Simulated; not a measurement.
# Se: energies, forces and stress near the listed structure

Aim: see how energy, forces, stress and gap of Se answer to random distortions, further strains and shifts, distortions that keep the symmetry, other functionals. Nothing is relaxed unless a step says so.

Computed with an electronic-structure code (DFT PBE, scalar-relativistic, plane waves, PAW, unless a step's input says otherwise).

1 further run of the same task is left out (it didn't finish).

## Step 1: Starting point

Symmetry: Pm-3m, No. 221, cubic system. The conventional cell has a = 2.811 Å, b = 2.811 Å, c = 2.811 Å, α = 90.00°, β = 90.00°, γ = 90.00°. Se (site symmetry m-3m) has 6 Se at 2.81 Å as nearest neighbours.

Structure file:

```
Se
1.0
     2.81056    0.00000    0.00000
     0.00000    2.81056    0.00000
     0.00000    0.00000    2.81056
Se
1
Direct
  0.00000 0.00000 0.00000
```

The structure comes from the Materials Project (structure only).

## Step 2: A change within the space group

What differs from the listed cell: strain xx, yy, zz, yz, xz, xy = +0.1, +0.1, +0.1, +0.0, +0.0, +0.0 %.

input.yaml reads:

```yaml
crystal:
  lattice:
    - [2.814132435, 0.0, 0.0]
    - [0.0, 2.814132435, 0.0]
    - [0.0, 0.0, 2.814132435]
  atoms:
    - { symbol: Se, position: [0.0, 0.0, 0.0] }
basis:
  ecutwfc: 420
kpoints:
  mp_grid: { grid: [14, 14, 14] }
hamiltonian:
  xc: pbe
scf:
  occupations: { method: gaussian, width: 0.1 }
output:
  forces: true
  stress: true
  eigenvalues: true
```

Started as:

```bash
$ dft run input.yaml --threads 1 --pin off --max-ram 1331MiB --backend cpu --events-out ev --progress --plain --runs-dir out
```

The log of the run (excerpt; [...] marks lines left out):

```text
Warning: RAYON_NUM_THREADS=1 ignored (pool sized by the plan → 1); use --threads N
[...]
Pseudopotentials: kind: paw
Pseudopotential: Se, paw, valence charge 16, recommended cutoff 420 eV (normal), Se.paw
Functional definition: PBE
[...]
Crystal: 1 atoms, lattice volume = 22.286 Å³
Basis set: ecut = 420 eV, 461 PW (Γ), exchange–correlation on 40×40×40 points (8 copies of the dense FFT grid, shifted against one another)
Bands: 12, of which v1, the nominal top of the filled ones, is band 8 counted from 1 (7 counted from 0)
Symmetry: 48 space group operations
Space group: Pm-3m (ITA 221), of the structure as read, at distance tolerance 2.8e-5 Å
k-points: 120 of 2744
[...]
SCF iter   1: F=—  HF=-5468.907710 eV  |F-HF|=—  |Δ(HF+E_count)|=         —  Δρ=1.22e-3  dr2=3.30e-4  ethr=1.77e-3  ⟨swp⟩=5.2  Hψ=8610  notcnv=0
[...]
SCF iter   6: F=-5468.907908 eV  HF=-5468.907908 eV  |F-HF|=1.09e-11  |Δ(HF+E_count)|=   8.20e-9  Δρ=3.16e-7  dr2=1.72e-11  ethr=9.30e-12  ⟨swp⟩=2.6  Hψ=4637  notcnv=0
[...]
SCF converged after 6 iterations
Free energy (F): -5468.907908 eV
[...]
E sigma→0 (E₀):  -5468.906753 eV
Entropy (-TS):   -0.002309 eV (-2.309 meV/atom)
Fermi energy:    10.008468 eV
[...]
--- Forces (eV/Å), atoms counted from 1 ---
  atom   1  Se    -0.00000000     0.00000000     0.00000000
[...]
--- Stress (GPa, compression-positive) ---
        1.214344       0.000000       0.000000
        0.000000       1.214344       0.000000
        0.000000       0.000000       1.214344
  P = ⅓ Tr σ = 1.2143 GPa (12.143 kbar)
--- Band table (eV; the first three rows and the last of 120) ---
  k-point 0: bands = ["-38.5650", "-38.5650", "-38.5407", "-38.5407", "-38.5407", "-6.1427", "11.4315", "11.4315", "11.4315", "17.8045", "17.8045", "17.9601"]
[...]
```

It took 4.3 s on 1 thread of an x86-64 CPU, shared host; peak memory 0.32 GiB.

## Step 3: Another functional, on a distorted cell: PBEsol

What differs from the listed cell: strain xx, yy, zz, yz, xz, xy = +3.5, +3.5, +3.5, +0.0, +0.0, +0.0 %.

Changes to input.yaml since step 2:

```diff
@@ -2,5 +2,5 @@
   lattice:
-    - [2.814132435, 0.0, 0.0]
-    - [0.0, 2.814132435, 0.0]
-    - [0.0, 0.0, 2.814132435]
+    - [2.9092980989, 0.0, 0.0]
+    - [0.0, 2.9092980989, 0.0]
+    - [0.0, 0.0, 2.9092980989]
   atoms:
@@ -12,3 +12,3 @@
 hamiltonian:
-  xc: pbe
+  xc: pbesol
 scf:
```

Started as:

```bash
$ dft run input.yaml --threads 1 --pin off --max-ram 1331MiB --backend cpu --events-out ev --progress --plain --runs-dir out
```

The log of the run (excerpt; [...] marks lines left out):

```text
Warning: RAYON_NUM_THREADS=1 ignored (pool sized by the plan → 1); use --threads N
[...]
[... 2 set-up lines as earlier in the session ...]
Functional definition: PBEsol
[...]
Crystal: 1 atoms, lattice volume = 24.624 Å³
Basis set: ecut = 420 eV, 461 PW (Γ), exchange–correlation on 40×40×40 points (8 copies of the dense FFT grid, shifted against one another)
Bands: 12, of which v1, the nominal top of the filled ones, is band 8 counted from 1 (7 counted from 0)
[... 1 set-up line as earlier in the session ...]
Space group: Pm-3m (ITA 221), of the structure as read, at distance tolerance 2.9e-5 Å
k-points: 120 of 2744
[...]
SCF iter   1: F=—  HF=-5424.030745 eV  |F-HF|=—  |Δ(HF+E_count)|=         —  Δρ=1.32e-3  dr2=3.32e-4  ethr=1.77e-3  ⟨swp⟩=5.2  Hψ=8714  notcnv=0
[...]
SCF iter   6: F=-5424.030631 eV  HF=-5424.030631 eV  |F-HF|=3.64e-12  |Δ(HF+E_count)|=   2.82e-9  Δρ=4.70e-7  dr2=7.32e-11  ethr=8.01e-11  ⟨swp⟩=1.9  Hψ=4733  notcnv=0
[...]
SCF converged after 6 iterations
Free energy (F): -5424.030631 eV
[...]
E sigma→0 (E₀):  -5424.029503 eV
Entropy (-TS):   -0.002257 eV (-2.257 meV/atom)
Fermi energy:    8.234810 eV
[...]
--- Forces (eV/Å), atoms counted from 1 ---
  atom   1  Se     0.00000000     0.00000000     0.00000000
[...]
--- Stress (GPa, compression-positive) ---
       -7.973642       0.000000       0.000000
        0.000000      -7.973642       0.000000
        0.000000       0.000000      -7.973642
  P = ⅓ Tr σ = -7.9736 GPa (-79.736 kbar)
--- Band table (eV; the first three rows and the last of 120) ---
  k-point 0: bands = ["-40.1832", "-40.1832", "-40.1677", "-40.1677", "-40.1677", "-7.0863", "9.5053", "9.5053", "9.5053", "15.4541", "16.1586", "16.1586"]
[...]
```

It took 3 s on 1 thread of an x86-64 CPU, shared host; peak memory 0.33 GiB.

## Step 4: Changed: ecutwfc 500 eV, occupations.method tetrahedron, width left out

Changes to input.yaml since step 3:

```diff
@@ -8,3 +8,3 @@
 basis:
-  ecutwfc: 420
+  ecutwfc: "500 eV"
 kpoints:
@@ -14,6 +14,6 @@
 scf:
-  occupations: { method: gaussian, width: 0.1 }
+  occupations: { method: tetrahedron }
 output:
   forces: true
+  eigenvalues: true
   stress: true
-  eigenvalues: true
```

Started as:

```bash
$ dft run input.yaml --threads 1 --pin off --max-ram 1331MiB --backend cpu --events-out ev --progress --plain --runs-dir out
```

The log of the run (excerpt; [...] marks lines left out):

```text
Warning: output.forces, output.stress, relax.cell or npt_langevin: where a Kohn–Sham band that disperses or a degenerate level is filled in part under the method tetrahedron, the forces or the stress that this run publishes need not agree with its energy (scf.occupations.method in the [...]
Warning: RAYON_NUM_THREADS=1 ignored (pool sized by the plan → 1); use --threads N
[...]
[... 3 set-up lines as earlier in the session ...]
[...]
Crystal: 1 atoms, lattice volume = 24.624 Å³
Basis set: ecut = 500 eV, 619 PW (Γ), exchange–correlation on 48×48×48 points (8 copies of the dense FFT grid, shifted against one another)
Bands: 12, of which v1, the nominal top of the filled ones, is band 8 counted from 1 (7 counted from 0)
[... 2 set-up lines as earlier in the session ...]
k-points: 120 of 2744
[...]
SCF iter   1: F=—  HF=-5424.025618 eV  |F-HF|=—  |Δ(HF+E_count)|=         —  Δρ=1.34e-3  dr2=2.94e-4  ethr=1.77e-3  ⟨swp⟩=6.1  Hψ=8952  notcnv=0
[...]
SCF iter   5: F=-5424.025565 eV  HF=-5424.025565 eV  |F-HF|=3.35e-9  |Δ(HF+E_count)|=   5.58e-7  Δρ=6.77e-6  dr2=8.41e-9  ethr=6.25e-10  ⟨swp⟩=4.1  Hψ=4629  notcnv=0
[...]
SCF converged after 5 iterations
Stability not checked: this state was not tested for a lower state beside it, because cold or Methfessel-Paxton smearing, or corrected tetrahedra, fill the levels in a way that the test cannot read (fill_not_monotonic; see scf.lower_state_search)
Free energy (F): -5424.025565 eV
[...]
E sigma→0 (E₀):  -5424.025565 eV
Entropy (-TS):   -0.000164 eV (-0.164 meV/atom)
Fermi energy:    8.225679 eV
[...]
--- Forces (eV/Å), atoms counted from 1 ---
  atom   1  Se     0.00000000     0.00000000     0.00000000
[...]
--- Stress (GPa, compression-positive) ---
       -7.930416      -0.000000      -0.000000
       -0.000000      -7.930416       0.000000
        0.000000       0.000000      -7.930416
  P = ⅓ Tr σ = -7.9304 GPa (-79.304 kbar)
--- Band table (eV; the first three rows and the last of 120) ---
  k-point 0: bands = ["-40.1835", "-40.1835", "-40.1681", "-40.1681", "-40.1681", "-7.0844", "9.5071", "9.5071", "9.5071", "15.4550", "16.1595", "16.1595"]
[...]
```

Wall time 4.2 s (1 thread of an x86-64 CPU, shared host); peak memory 0.34 GiB.

```tsv
run	ending	energy change	pressure (GPa)	gap (eV)	force (eV/Å)	cycles	time
step 3	converged	0	-8.0	0.00	0.00	6	3 s
variant	converged	+3.9 meV/atom (σ→0)	-7.9	0.00	0.00	5	4.2 s
```

Changing the cutoff and smearing moves the energy by +3.9 meV/atom (σ→0 values). More than one kind of setting changed, and this run alone doesn't tell their shares apart. Cost: 5 SCF cycles against 6, 4.2 s against 3 s.

## Step 5: Another functional, on a distorted cell: r2SCAN

Against the listed cell: strain xx, yy, zz, yz, xz, xy = -3.9, -3.9, -3.9, +0.0, +0.0, +0.0 %.

input.yaml reads:

```yaml
crystal:
  lattice:
    - [2.7018504424, 0.0, 0.0]
    - [0.0, 2.7018504424, 0.0]
    - [0.0, 0.0, 2.7018504424]
  atoms:
    - { symbol: Se, position: [0.0, 0.0, 0.0] }
basis:
  ecutwfc: 500
kpoints:
  mp_grid: { grid: [14, 14, 14] }
hamiltonian:
  xc: r2scan
scf:
  occupations: { method: gaussian, width: 0.1 }
output:
  forces: true
  stress: true
  eigenvalues: true
  populations: true
  write_density: true
  write_potential: true
  elf: true
  volumetric_format: npy
```

Started as:

```bash
$ dft run input.yaml --threads 1 --pin off --max-ram 1331MiB --backend cpu --events-out ev --progress --plain --runs-dir out
```

The log of the run (excerpt; [...] marks lines left out):

```text
Warning: RAYON_NUM_THREADS=1 ignored (pool sized by the plan → 1); use --threads N
[...]
[... 1 set-up line as earlier in the session ...]
Pseudopotential: Se, paw, valence charge 16, recommended cutoff 500 eV (meta_gga), Se.paw
Functional definition: r2SCAN
[...]
Crystal: 1 atoms, lattice volume = 19.723 Å³
Basis set: ecut = 500 eV, 485 PW (Γ), exchange–correlation on 80×80×80 points (64 copies of the dense FFT grid, shifted against one another)
Bands: 12, of which v1, the nominal top of the filled ones, is band 8 counted from 1 (7 counted from 0)
[... 1 set-up line as earlier in the session ...]
Space group: Pm-3m (ITA 221), of the structure as read, at distance tolerance 2.7e-5 Å
k-points: 120 of 2744
[...]
SCF iter   1: F=—  HF=-5477.776169 eV  |F-HF|=—  |Δ(HF+E_count)|=         —  Δρ=3.06e-3  dr2=1.75e-3  dr2_τ=1.19e-3  ethr=1.77e-3  ⟨swp⟩=5.1  Hψ=8607  notcnv=0
[...]
SCF iter   6: F=-5477.786424 eV  HF=-5477.786424 eV  |F-HF|=3.64e-11  |Δ(HF+E_count)|=   2.00e-9  Δρ=7.30e-7  dr2=9.88e-11  dr2_τ=3.27e-12  ethr=7.85e-11  ⟨swp⟩=5.0  Hψ=7170  notcnv=0
[...]
SCF converged after 6 iterations
Free energy (F): -5477.786424 eV
[...]
E sigma→0 (E₀):  -5477.785190 eV
Entropy (-TS):   -0.002467 eV (-2.467 meV/atom)
Fermi energy:    12.114890 eV
[...]
--- Forces (eV/Å), atoms counted from 1 ---
  atom   1  Se    -0.00000000    -0.00000000    -0.00000000
[...]
--- Stress (GPa, compression-positive) ---
       12.226830       0.000000       0.000000
        0.000000      12.226830       0.000000
        0.000000       0.000000      12.226830
  P = ⅓ Tr σ = 12.2268 GPa (122.268 kbar)
--- Band table (eV; the first three rows and the last of 120) ---
  k-point 0: bands = ["-37.7101", "-37.7101", "-37.6610", "-37.6610", "-37.6610", "-6.0225", "13.7777", "13.7777", "13.7777", "20.0641", "20.0641", "21.6800"]
[...]
--- Löwdin populations: 1 site ---
  site symbol       q [e]
     0     Se     15.9528
  spilling = 0.002950 (of n_electrons = 16.000000)
```

Run time: 9.1 s. Hardware: 1 thread of an x86-64 CPU, shared host; peak memory 0.35 GiB.

Site by site:

```tsv
atom	Löwdin electrons
Se1	15.95
```

Density in a lattice plane of the grid's cell (edges 2.70 and 2.70 Å, at 0.000 of the third edge), which holds Se.

Ten even steps from ' ' (0.08 e/Å³) to '@' (45.38 e/Å³):
```
##**++--..                              ..--++**
++==--::..                              ..::--==
::::....                                  ....::
....                                          ..
                                                
                                                
                                                
                                                
                                                
                                                
                                                
                                                
                                                
                                                
                                                
....                                          ..
::::....                                  ....::
++==--::..                              ..::--==
##**++--..                              ..--++**
@@%%**--::                              ::--**%%
```
Columns run along the first of these edges and rows up along the second, over one cell in 24 and 20 even steps from the bottom left corner. Atoms in the plane (fractional): Se at (0.00, 0.00).

ELF in the same plane.

Ten even steps from ' ' (0.05) to '@' (0.78):
```
..::--++##%%@@@@@@%%##**++**##%%@@@@@@%%##++--::
--====**##@@@@@@@@%%##**++**##%%@@@@@@@@##**====
++****##%%@@@@@@%%%%**++==++**%%%%@@@@@@%%##****
%%%%%%@@@@@@@@@@%%##++======++##%%@@@@@@@@@@%%%%
@@@@@@@@@@@@@@%%##**==------==**##%%@@@@@@@@@@@@
@@@@@@@@@@@@%%##**++--::::::--++**##%%@@@@@@@@@@
@@@@@@%%%%####**==--::......::--==**####%%%%@@@@
%%%%####****++==--::..      ..::--==++****####%%
##******++==----::..          ..::----==++******
**++++++==----::..              ..::----==++++++
##******++==----::..          ..::----==++******
%%%%####****++==--::..      ..::--==++****####%%
@@@@@@%%%%####**==--::......::--==**####%%%%@@@@
@@@@@@@@@@@@%%##**++--::::::--++**##%%@@@@@@@@@@
@@@@@@@@@@@@@@%%##**==------==**##%%@@@@@@@@@@@@
%%%%%%@@@@@@@@@@%%##++======++##%%@@@@@@@@@@%%%%
++****##%%@@@@@@%%%%**++==++**%%%%@@@@@@%%##****
--====**##@@@@@@@@%%##**++**##%%@@@@@@@@##**====
..::--++##%%@@@@@@%%##**++**##%%@@@@@@%%##++--::
....::==**%%@@@@@@%%##******##%%@@@@@@%%**==::..
```
Columns run along the first of these edges and rows up along the second, over one cell in 24 and 20 even steps from the bottom left corner. Atoms in the plane (fractional): Se at (0.00, 0.00).

Both are smooth fields of the valence electrons: close to the nuclei they are not physical.

Outside the cores ELF peaks at 0.78 in the shell around Se, 0.8 Å from Se.

(Part 1 of 2 ends here.)
